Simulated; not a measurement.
# ClH4OSi2 radical: reading failed and doubtful runs

Aim: try 3 inputs for ClH4OSi2 radical as typed, read how each ends, and find what has to change.

Computed with an electronic-structure code, Gaussian basis. Level: the settings change from run to run.

### Step 1. The relaxed structure

The structure was relaxed beforehand with PBE0-D4 in a triple-zeta def2 set.

SMILES `O[Si]([SiH3])Cl`, 8 atoms, charge 0, spin multiplicity 2.

Atoms are counted from 1 here; the program's logs count them from 0.

Bond lengths: O1–Si2 1.646 Å, O1–H5 0.960 Å, Si2–Si3 2.353 Å, Si2–Cl4 2.079 Å, Si3–H6 1.486 Å, Si3–H7 1.488 Å, Si3–H8 1.485 Å. Angles: Si2–O1–H5 118.3°, O1–Si2–Si3 107.7°, O1–Si2–Cl4 109.1°, Si3–Si2–Cl4 109.3°, Si2–Si3–H6 108.5°, Si2–Si3–H7 111.9°, Si2–Si3–H8 107.2°, H6–Si3–H7 109.8°, H6–Si3–H8 109.5°, H7–Si3–H8 109.9°.

### Step 2. Attempt 1

Input file in.yaml:

```yaml
crystal:
  periodic: [false, false, false]
  atoms:
    - {symbol: O, position_ang: [-0.173906, 0.207835, -1.384959]}
    - {symbol: Si, position_ang: [-0.301622, -0.440965, -0.496566]}
    - {symbol: Si, position_ang: [-0.052667, 0.294880, 0.759963]}
    - {symbol: Cl, position_ang: [0.695577, -1.569545, -0.508523]}
    - {symbol: H, position_ang: [-0.058380, -0.052398, -1.708878]}
    - {symbol: H, position_ang: [-0.775436, 0.933864, 0.812301]}
    - {symbol: H, position_ang: [0.768940, 0.660308, 0.782378]}
    - {symbol: H, position_ang: [-0.166194, -0.270254, 1.682420]}
basis:
  gaussian: {orbitals: "6-31++G**", nuclear_model: gaussian}
total_charge: 1
hamiltonian: {xc: {name: PBE0-DH}}
output: {forces: true}
```

On the command line:

```console
$ dft run in.yaml --threads 4 --pin off --events-out ev --progress --plain --max-ram 10444MiB
```

The log of the run, cut to the lines that bear on the results:

```text
Functional definition: PBE0-DH
  name "PBE0-DH"
  cite "Brémond & Adamo, J. Chem. Phys. 135, 024106 (2011) doi:10.1063/1.3604569"
  cite "Perdew, Burke & Ernzerhof, Phys. Rev. Lett. 77, 3865 (1996) doi:10.1103/PhysRevLett.77.3865"
[...]
959 factors; integrals over basis functions are off by at most 7.8e-4 eV
[...]
mean field -30273.68743622 eV, -1112.5374930386 hartree, gradient 7.8e-6 eV, S^2 0.000000; 0 other end points of the search recorded, 0 dependent functions left out
16 core orbitals not correlated: weight in the atoms' cores, before any rotation towards them, 0.998 or more for the frozen orbitals, at most 0.001 for the correlated occupied ones
reference -30273.68749085 eV, -1112.5374950462 hartree; 12, 12 occupied and 84, 84 virtual orbitals, 959 factors
second order -16.07979923 eV of doubles, -0.00000000 eV of singles
[...]
Total energy: -30275.69746575 eV, -1112.6113602615 hartree
Atom 0 at    -0.173906     0.207835    -1.384959 Å, force   -69.444886   218.780853   140.991835 eV/Å
Atom 1 at    -0.301622    -0.440965    -0.496566 Å, force   -40.532765   -47.734650    31.989220 eV/Å
Atom 2 at    -0.052667     0.294880     0.759963 Å, force    -9.946807    -4.160243    30.393491 eV/Å
Atom 3 at     0.695577    -1.569545    -0.508523 Å, force    26.180107   -33.302331    -1.095738 eV/Å
Atom 4 at    -0.058380    -0.052398    -1.708878 Å, force    78.178517  -165.708737  -219.731052 eV/Å
Atom 5 at    -0.775436     0.933864     0.812301 Å, force   -25.024693    23.763866     1.970058 eV/Å
Atom 6 at     0.768940     0.660308     0.782378 Å, force    42.465207    18.430257    -0.661385 eV/Å
Atom 7 at    -0.166194    -0.270254     1.682420 Å, force    -1.874680   -10.069015    16.143571 eV/Å
Dipole moment:    -0.106449    -0.184487    -0.334842 e Å
```

Wall time 4.2 s (4 threads of Arm Neoverse V2, shared host); peak memory 0.26 GiB.

Diagnosis: It ended without an error, which proves nothing about the input. The geometry is squeezed well below its size. The shortest distance is 0.43 Å (O1–H5), against 0.96 Å in the relaxed molecule. It also asks for charge 1 and multiplicity 1, another species or state than the molecule above. Its energy is no property of the relaxed molecule. Cure: use the relaxed coordinates, and set charge and spin to those of the species named.

### Step 3. Attempt 2

Input file in.yaml:

```yaml
crystal:
  periodic: [false, false, false]
  atoms:
    - {symbol: O, position_ang: [-0.239929, 0.267481, -1.966407]}
    - {symbol: Si, position_ang: [-0.441233, -0.708199, -0.685394]}
    - {symbol: Si, position_ang: [-0.077706, 0.458591, 1.237945]}
    - {symbol: Cl, position_ang: [1.022949, -2.253265, -0.841678]}
    - {symbol: H, position_ang: [-0.073093, -0.138540, -2.835046]}
    - {symbol: H, position_ang: [-1.123674, 1.538460, 1.372130]}
    - {symbol: H, position_ang: [1.257692, 1.072832, 1.311049]}
    - {symbol: H, position_ang: [-0.323571, -0.431777, 2.390386]}
basis:
  gaussian: {orbitals: def2-TZVPP, final_grid: {core_spheres: 1, valence_spheres: 1, degree: 5}}
magnetization: {spin_polarized: true, initial_magnetization: 1}
hamiltonian: {xc: {name: r2SCAN}}
```

The command is unchanged.

The log of the run:

```text
Functional definition: r2SCAN
  name "r2SCAN"
  cite "Furness, Kaplan, Ning, Perdew & Sun, J. Phys. Chem. Lett. 11, 8208 (2020) doi:10.1021/acs.jpclett.0c02405"
  cite "Furness, Kaplan, Ning, Perdew & Sun, J. Phys. Chem. Lett. 11, 9248 (2020) doi:10.1021/acs.jpclett.0c03077"
  parent r2scan
  parameter k0 = 0.174
  parameter k1 = 0.065
  parameter a1 = 4.9479
  exchange = r2scan_x(k0 = k0, k1 = k1, a1 = a1)
  correlation = r2scan_c
1257 factors; their error is unknown
mean field evaluation 1: about -30384.3244 eV, gradient 4.1e1 eV
mean field evaluation 2: about -30352.8817 eV, gradient 9.4e1 eV
mean field evaluation 4: about -30389.9768 eV, gradient 4.6e0 eV
mean field evaluation 8: about -30357.2504 eV, gradient 1.5e2 eV
mean field evaluation 16: about -30376.4280 eV, gradient 1.2e-1 eV
mean field -30376.42815084 eV, -1116.3131446609 hartree, gradient 7.9e-5 eV, S^2 0.761864; 0 other end points of the search recorded, 0 dependent functions left out
reference -30376.42822443 eV, -1116.3131473652 hartree; 29, 28 occupied and 184, 185 virtual orbitals, 1257 factors
Total energy: -30376.42822443 eV, -1116.3131473652 hartree
```

Wall time 3.7 s (4 threads of Arm Neoverse V2, shared host); peak memory 0.49 GiB.

What is wrong: It ended without an error, which proves nothing about the input. The integration grid is far too coarse. Its coordinates are also moved off the relaxed structure (shortest distance 0.97 Å, against 0.96 Å), and have to be restored too. Its energy carries the error of the grid. To mend it, drop final_grid and take the default grid.

### Step 4. Attempt 3

Input file in.yaml:

```yaml
crystal:
  periodic: [false, false, false]
  atoms:
    - {symbol: O, position_ang: [-0.173906, 0.178144, -1.384959]}
    - {symbol: Si, position_ang: [-0.301622, -0.440965, -0.496566]}
    - {symbol: Si, position_ang: [-0.045143, 0.294880, 0.886624]}
    - {symbol: Cl, position_ang: [0.596209, -1.569545, -0.508523]}
    - {symbol: H, position_ang: [-0.058380, -0.052398, -1.993691]}
    - {symbol: H, position_ang: [-0.775436, 1.089508, 0.947684]}
    - {symbol: H, position_ang: [0.897097, 0.660308, 0.782378]}
    - {symbol: H, position_ang: [-0.142452, -0.270254, 1.682420]}
basis:
  gaussian: {orbitals: "6-31G*", fitting: {mean_field: cc-pVTZ-jkfit}, point_charges: [{charge: -1.00, position_ang: [5.854, -0.605, 0.416]}]}
magnetization: {spin_polarized: true, initial_magnetization: 1}
hamiltonian: {xc: {name: r2SCAN}}
correlation: {method: rpa}
accuracy: high
scf: {lower_state_search: full}
```

The command is unchanged.

The log of the run, cut to the lines that bear on the results:

```text
Functional definition: r2SCAN
  name "r2SCAN"
  cite "Furness, Kaplan, Ning, Perdew & Sun, J. Phys. Chem. Lett. 11, 8208 (2020) doi:10.1021/acs.jpclett.0c02405"
  cite "Furness, Kaplan, Ning, Perdew & Sun, J. Phys. Chem. Lett. 11, 9248 (2020) doi:10.1021/acs.jpclett.0c03077"
  parent r2scan
[...]
562 factors; integrals over basis functions are off by at most 1.3e-1 eV
[...]
mean field -30329.85928771 eV, -1114.6017705064 hartree, gradient 2.8e-8 eV, S^2 0.753389; 3 other end points of the search recorded, 0 dependent functions left out
16 core orbitals not correlated: weight in the atoms' cores, before any rotation towards them, 0.997 or more for the frozen orbitals, at most 0.001 for the correlated occupied ones
reference -30270.22762941 eV, -1112.4103474837 hartree; 13, 12 occupied and 51, 52 virtual orbitals, 562 factors
Total energy: -30289.37878670 eV, -1113.1141395330 hartree
```

Wall time 18 s (4 threads of Arm Neoverse V2, shared host); peak memory 0.37 GiB.

What is wrong: It ended without an error, which proves nothing about the input. The geometry is squeezed well below its size. The shortest distance is 0.66 Å (O1–H5), against 0.96 Å in the relaxed molecule. Its energy is no property of the relaxed molecule. To mend it, use the relaxed coordinates, and remove the point charge.

### Step 5. How the tries ended

| attempt | level | ended | cause | time |
| --- | --- | --- | --- | --- |
| 1 | PBE0-DH/6-31++G** | converged | the geometry is squeezed well below its size | 4.2 s |
| 2 | r2SCAN/def2-TZVPP | converged | the integration grid is far too coarse | 3.7 s |
| 3 | RPA/6-31G* | converged | the geometry is squeezed well below its size | 18 s |

In words: 3 converged. The dangerous case is the input that converges on a wrong geometry, charge, spin, basis or grid: often only a look at the input shows it.
